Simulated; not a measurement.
# C⁺ in [He] 2s2 2p1: an all-electron calculation

Wanted: eigenvalues, radial structure and energy terms of the carbon ion C+.

The numbers are computed with a radial shooting solver on a logarithmic mesh, Libxc functionals (non-relativistic Kohn-Sham, revPBE, spin-polarised, spherical densities, point nucleus; open shells are filled with parallel spins first), except any that are marked as measured or tabulated.

## 1. Starting point

| Property | Result |
| --- | --- |
| element | carbon (Z = 6) |
| charge | +1 |
| electrons | 5 |
| configuration | [He] 2s2 2p1 |

The outer shells:

C⁺
```
[He] core
2s [↑↓]
2p [↑ ][  ][  ]
```

## 2. The calculation

Settings of this run:

```text
Z 6
configuration [He] 2s2 2p1
relativity non-relativistic
functional pbe_r,pbe
spin polarised
nucleus point
```

On the command line:

```bash
> python run_ks.py task.json out
```

This one command runs every case of the session in turn.

What does the calculation give?

The runs gave:

| quantity | value |
| --- | --- |
| total energy | -37.41484 hartree |
| exchange-correlation share of it | 12.91 % |
| −T/E | 0.9971 |
| highest occupied level | 2p up, -17.682 eV |
| most extended occupied level | 2p up, <r> = 1.49 bohr |
| radius at density 0.001 e/bohr³ | 3.17 bohr |
| maxima of the radial density | 2 |
| ionisation energy, NIST | 24.383 (exp.) eV |

What this shows: 2 principal shells are occupied and 2 maxima appear in the radial density. The ratio −T/E is 0.9971; for a non-relativistic Coulomb system it is 1 up to the kinetic part of correlation. Minus the highest eigenvalue, 17.682 eV, is 73 % of the tabulated ionisation energy (24.383 eV); the potential of a semilocal functional falls off too fast, so its top eigenvalue is too shallow. Open shells are spherical and high-spin; term and fine-structure splittings are not resolved.

**Sources of the measured values.**

NIST reports: ionisation energy of C⁺ 24.3831 eV.

The run behind this took 0.06 s of wall time on one thread of Arm Neoverse V2. The host was shared, so the time is rough.
